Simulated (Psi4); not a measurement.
# BrCl (bromine chloride): wB97X-V/def2-TZVPPD, part 2 of 2

Psi4 1.11.

**3. The doublet anion, same level**

brcl.dat reads:

```
memory 1600 mb

molecule molecule1 {
  -1 2
  Cl     0.000000     0.000000     0.000000
  Br     0.000000     0.000000     2.136065
  units angstrom
  symmetry c1
  no_reorient
  no_com
}

set basis def2-TZVPPD
set reference uks
set puream true
set e_convergence 1e-09
set d_convergence 1e-08
set scf_type pk
set dft_radial_points 99
set dft_spherical_points 590
set maxiter 100

result, w = energy('wb97x-v', return_wfn=True)
```

Run with:

```sh
$ psi4 brcl.dat brcl.out -n 1
```

brcl.out:

```text
Psi4 1.11 release

   => Loading Basis Set <=

    Name: DEF2-TZVPPD
    Role: ORBITAL
    Keyword: BASIS

         ---------------------------------------------------------
                                   SCF
                              UKS Reference
                        1 Threads,   1525 MiB Core
         ---------------------------------------------------------

  ==> Geometry <==

    Molecular point group: c1
    Full point group: C_inf_v

    Geometry (in Angstrom), charge = -1, multiplicity = 2:

       Center              X                  Y                   Z               Mass
    ------------   -----------------  -----------------  -----------------  -----------------
         CL           0.000000000000     0.000000000000     0.000000000000    34.968852682000
         BR           0.000000000000     0.000000000000     2.136065000000    78.918337600000

  Running in c1 symmetry.

  Rotational constants: A = ************  B =      0.04682  C =      0.04682 [cm^-1]
  Rotational constants: A = ************  B =   1403.49330  C =   1403.49330 [MHz]
  Nuclear repulsion =  147.402087646513593

  Charge       = -1
  Multiplicity = 2
  Electrons    = 53
  Nalpha       = 27
  Nbeta        = 26

  ==> Algorithm <==

  SCF Algorithm Type is PK.
  DIIS enabled.
  MOM disabled.
  Fractional occupation disabled.
  Guess Type is SAD.
  Energy threshold   = 1.00e-09
  Density threshold  = 1.00e-08
  Integral threshold = 1.00e-12

  ==> Primary Basis <==

  Basis Set: DEF2-TZVPPD
    Blend: DEF2-TZVPPD
    Number of shells: 36
    Number of basis functions: 108
    Number of Cartesian functions: 123
    Spherical Harmonics?: true
    Max angular momentum: 3

  ==> DFT Potential <==

   => LibXC <=

    Version 7.1.2

   => Composite Functional: WB97X-V <=

    wB97X-V Hyb-GGA Exchange-Correlation Functional

    Deriv               =              1
    GGA                 =           TRUE
    Meta                =          FALSE

    Exchange Hybrid     =           TRUE
    MP2 Hybrid          =          FALSE

   => Exchange-Correlation Functionals <=

    1.0000   wB97X-V range-separated functional

   => Exact (HF) Exchange <=

    0.8330            HF,LR [omega = 0.3000]
    0.1670               HF

   => LibXC Density Thresholds  <==

    XC_HYB_GGA_XC_WB97X_V:  1.00E-14

   => VV10 Non-Local Parameters <=

    VV10 B              =     6.0000E+00
    VV10 C              =     1.0000E-02

   => Molecular Quadrature <=

    Radial Scheme          =       TREUTLER
    Pruning Scheme         =           NONE
    Nuclear Scheme         =       TREUTLER

    Blocking Scheme        =         OCTREE
    BS radius alpha        =              1
    Pruning alpha          =              1
    Radial Points          =             99
    Spherical Points       =            590
    Total Points           =         113686
    Total Blocks           =            994
    Max Points             =            256
    Max Functions          =            106
    Weights Tolerance      =       1.00E-15

  ==> Integral Setup <==

  Using in-core PK algorithm.
   Calculation information:
      Number of atoms:                   2
      Number of AO shells:              36
      Number of primitives:             72
      Number of atomic orbitals:       123
      Number of basis functions:       108

      Integral cutoff                 1.00e-12
      Number of threads:                 1

  Performing in-core PK
  Using 51976323 doubles for integral storage.
  We computed 203359 shell quartets total.
  Whereas there are 222111 unique shell quartets.

  Computing range-separated integrals for PK
  We computed 203359 wK shell quartets total.
  Whereas there are 222111 wK unique shell quartets.

  ==> DiskJK: Disk-Based J/K Matrices <==

    J tasked:                  Yes
    K tasked:                  Yes
    wK tasked:                 Yes
    Omega:               3.000E-01
    Memory [MiB]:             1037
    Schwarz Cutoff:          1E-12

  Cached 33.4% of DFT collocation blocks in 0.088 [GiB].

  Minimum eigenvalue in the overlap matrix is 1.8434694333E-03.
  Reciprocal condition number of the overlap matrix is 4.0091818033E-04.
    Using symmetric orthogonalization.

  ==> Pre-Iterations <==

  SCF Guess: Superposition of Atomic Densities via on-the-fly atomic UHF (no occupation information).

   -------------------------
    Irrep   Nso     Nmo
   -------------------------
     A        108     108
   -------------------------
    Total     108     108
   -------------------------

  ==> Iterations <==

                        Total Energy        Delta E     RMS |[F,P]|

   @UKS iter SAD: -3032.42215773194903   -3.03242e+03   0.00000e+00
   @UKS iter   1: -3033.71969419792731   -1.29754e+00   1.39662e-02 ADIIS/DIIS
   @UKS iter   2: -3033.85954400325045   -1.39850e-01   1.19015e-02 ADIIS/DIIS
   @UKS iter   3: -3034.08057547709132   -2.21031e-01   5.21875e-04 ADIIS/DIIS
   @UKS iter   4: -3034.08156519866770   -9.89722e-04   1.70517e-04 ADIIS/DIIS
   @UKS iter   5: -3034.08173154541646   -1.66347e-04   2.98233e-05 DIIS
   @UKS iter   6: -3034.08175269212734   -2.11467e-05   1.14623e-05 DIIS
   @UKS iter   7: -3034.08175535233659   -2.66021e-06   5.10465e-06 DIIS
   @UKS iter   8: -3034.08175593212900   -5.79792e-07   2.07665e-06 DIIS
   @UKS iter   9: -3034.08175605259703   -1.20468e-07   5.94163e-07 DIIS
   @UKS iter  10: -3034.08175606445366   -1.18566e-08   1.26117e-07 DIIS
   @UKS iter  11: -3034.08175606510031   -6.46651e-10   3.62633e-08 DIIS
   @UKS iter  12: -3034.08175606516761   -6.73026e-11   1.62919e-08 DIIS
   @UKS iter  13: -3034.08175606518080   -1.31877e-11   5.37064e-09 DIIS
  Energy and wave function converged.

  ==> Post-Iterations <==

   Electrons on quadrature grid:
      Nalpha   =   26.9999997998 ; deviation = -2.002e-07
      Nbeta    =   25.9999997954 ; deviation = -2.046e-07
      Ntotal   =   52.9999995952 ; deviation = -4.048e-07

   @Spin Contamination Metric:   4.203110444E-03
   @S^2 Expected:                7.500000000E-01
   @S^2 Observed:                7.542031104E-01
   @S   Expected:                5.000000000E-01
   @S   Observed:                5.000000000E-01

    Orbital Energies [Eh]
    ---------------------

    Alpha Occupied:

       1A   -482.425016     2A   -101.277535     3A    -62.299735
       4A    -56.106155     5A    -56.102043     6A    -56.102043
       7A     -9.319435     8A     -8.570302     9A     -7.075522
      10A     -7.065482    11A     -7.065482    12A     -6.401063
      13A     -6.389006    14A     -6.389006    15A     -2.522481
      16A     -2.519122    17A     -2.519122    18A     -2.510135
      19A     -2.510134    20A     -0.773382    21A     -0.627339
      22A     -0.321240    23A     -0.253563    24A     -0.253563
      25A     -0.151269    26A     -0.151269    27A     -0.038781

    Alpha Virtual:

      28A      0.189176    29A      0.210575    30A      0.210575
      31A      0.213638    32A      0.243489    33A      0.243489
      34A      0.282605    35A      0.361644    36A      0.361646
      37A      0.402085    38A      0.409193    39A      0.409193
      40A      0.439294    41A      0.474776    42A      0.474778
      43A      0.487016    44A      0.518154    45A      0.518154
      46A      0.618469    47A      0.618469    48A      0.709179
      49A      0.729754    50A      0.729754    51A      0.735618
      52A      0.735619    53A      0.778412    54A      0.841151
      55A      0.841151    56A      0.907032    57A      0.907034
      58A      0.947341    59A      0.965724    60A      0.965724
      61A      0.995652    62A      1.149882    63A      1.500952
      64A      1.757958    65A      1.764339    66A      1.764339
      67A      1.811701    68A      1.811702    69A      1.828899
      70A      1.828899    71A      1.857336    72A      1.857336
      73A      1.907525    74A      1.907525    75A      1.988899
      76A      1.988899    77A      2.028540    78A      2.237931
      79A      2.240232    80A      2.240233    81A      2.285238
      82A      2.285238    83A      2.376586    84A      2.422137
      85A      2.422137    86A      2.446582    87A      2.446583
      88A      2.647135    89A      2.647135    90A      2.746289
      91A      2.774360    92A      2.774360    93A      3.510855
      94A      4.457495    95A      4.457512    96A      4.483211
      97A      4.483211    98A      4.746439    99A      7.794891
     100A      8.472043   101A      8.472049   102A      8.513326
     103A      8.513326   104A      8.586503   105A     11.138026
     106A     11.138026   107A     11.451095   108A     25.306024

    Beta Occupied:

       1A   -482.423621     2A   -101.274123     3A    -62.298850
       4A    -56.103268     5A    -56.101359     6A    -56.101359
       7A     -9.316311     8A     -8.568191     9A     -7.066582
      10A     -7.063045    11A     -7.063045    12A     -6.396573
      13A     -6.387716    14A     -6.387716    15A     -2.518837
      16A     -2.516215    17A     -2.516215    18A     -2.509020
      19A     -2.509019    20A     -0.753240    21A     -0.603559
      22A     -0.271653    23A     -0.245108    24A     -0.245108
      25A     -0.143055    26A     -0.143055

    Beta Virtual:

      27A      0.175760    28A      0.212676    29A      0.212676
      30A      0.223124    31A      0.238218    32A      0.247155
      33A      0.247155    34A      0.284181    35A      0.361590
      36A      0.361591    37A      0.407958    38A      0.412422
      39A      0.412422    40A      0.449708    41A      0.474609
      42A      0.474610    43A      0.496545    44A      0.521929
      45A      0.521929    46A      0.622479    47A      0.622479
      48A      0.715672    49A      0.734979    50A      0.734979
      51A      0.738452    52A      0.738454    53A      0.791862
      54A      0.844700    55A      0.844700    56A      0.911583
      57A      0.911586    58A      0.963067    59A      0.983011
      60A      0.983011    61A      1.014594    62A      1.159139
      63A      1.512221    64A      1.773144    65A      1.777716
      66A      1.777716    67A      1.815594    68A      1.815595
      69A      1.841890    70A      1.841891    71A      1.862089
      72A      1.862089    73A      1.921171    74A      1.921171
      75A      1.994275    76A      1.994275    77A      2.043841
      78A      2.245714    79A      2.245715    80A      2.256852
      81A      2.298946    82A      2.298946    83A      2.393430
      84A      2.426603    85A      2.426603    86A      2.457804
      87A      2.457805    88A      2.655520    89A      2.655520
      90A      2.762566    91A      2.787156    92A      2.787156
      93A      3.527414    94A      4.461246    95A      4.461263
      96A      4.492472    97A      4.492472    98A      4.756109
      99A      7.800466   100A      8.473508   101A      8.473514
     102A      8.517546   103A      8.517546   104A      8.592159
     105A     11.141517   106A     11.141517   107A     11.461841
     108A     25.310815

    Final Occupation by Irrep:
              A
    DOCC [    26 ]
    SOCC [     1 ]
    NA   [    27 ]
    NB   [    26 ]

  @UKS Final Energy: -3034.08175606518080

   => Energetics <=

    Nuclear Repulsion Energy =            147.4020876465135927
    One-Electron Energy =               -4524.4083057157849908
    Two-Electron Energy =                1435.7038440829587671
    DFT Exchange-Correlation Energy =     -92.9993403093589706
    Empirical Dispersion Energy =           0.0000000000000000
    VV10 Nonlocal Energy =                  0.2199582304904472
    Total Energy =                      -3034.0817560651807980

  UHF NO Occupations:
  HONO-2 :   25  A 1.9997738
  HONO-1 :   26  A 1.9985241
  HONO-0 :   27  A 1.0000000
  LUNO+0 :   28  A 0.0014759
  LUNO+1 :   29  A 0.0002262
  LUNO+2 :   30  A 0.0000959
  LUNO+3 :   31  A 0.0000959

Computation Completed

Properties will be evaluated at   0.000000,   0.000000,   0.000000 [a0]

Properties computed using the SCF density matrix

 Multipole Moments:

 ------------------------------------------------------------------------------------
     Multipole            Electronic (a.u.)      Nuclear  (a.u.)        Total (a.u.)
 ------------------------------------------------------------------------------------

 L = 1.  Multiply by 2.5417464519 to convert [e a0] to [Debye]
 Dipole X            :          0.0000000            0.0000000            0.0000000
 Dipole Y            :          0.0000000            0.0000000            0.0000000
 Dipole Z            :       -143.5361908          141.2802243           -2.2559665
 Magnitude           :                                                    2.2559665

 ------------------------------------------------------------------------------------

	total time  =         34 seconds =       0.57 minutes

    Psi4 run time: 0:00:33.14
```

It took 35 s on 1 thread of AMD EPYC 7R43 (Zen 3), shared host; peak memory 0.72 GiB.

**4. Results**

The summary covers parts 1 to 2.

Level: wB97X-V/def2-TZVPPD.

| quantity | value |
| --- | --- |
| singlet BrCl: total energy | -3034.04149 Eh |
| singlet BrCl: dipole moment | 0.49 D |
| singlet BrCl: HOMO energy | -10.79 eV |
| singlet BrCl: LUMO energy | -1.19 eV |
| singlet BrCl: HOMO–LUMO gap | 9.61 eV |
| doublet anion: total energy | -3034.08176 Eh |
| doublet anion: HOMO energy (highest over α and β) | -1.06 eV |
| doublet anion: LUMO energy (lowest over α and β) | 4.78 eV |
| doublet anion: ⟨S²⟩ | 0.754 |
| vertical electron affinity (to the doublet anion) | 1.096 eV |

In words: At fixed nuclei the extra electron is bound by 1.10 eV (25 kcal/mol). At wB97X-V/def2-TZVPPD: Experiment gives 0.52 D for the dipole moment (NIST CCCBDB), so the computed value is 0.03 D (6 %) too low.
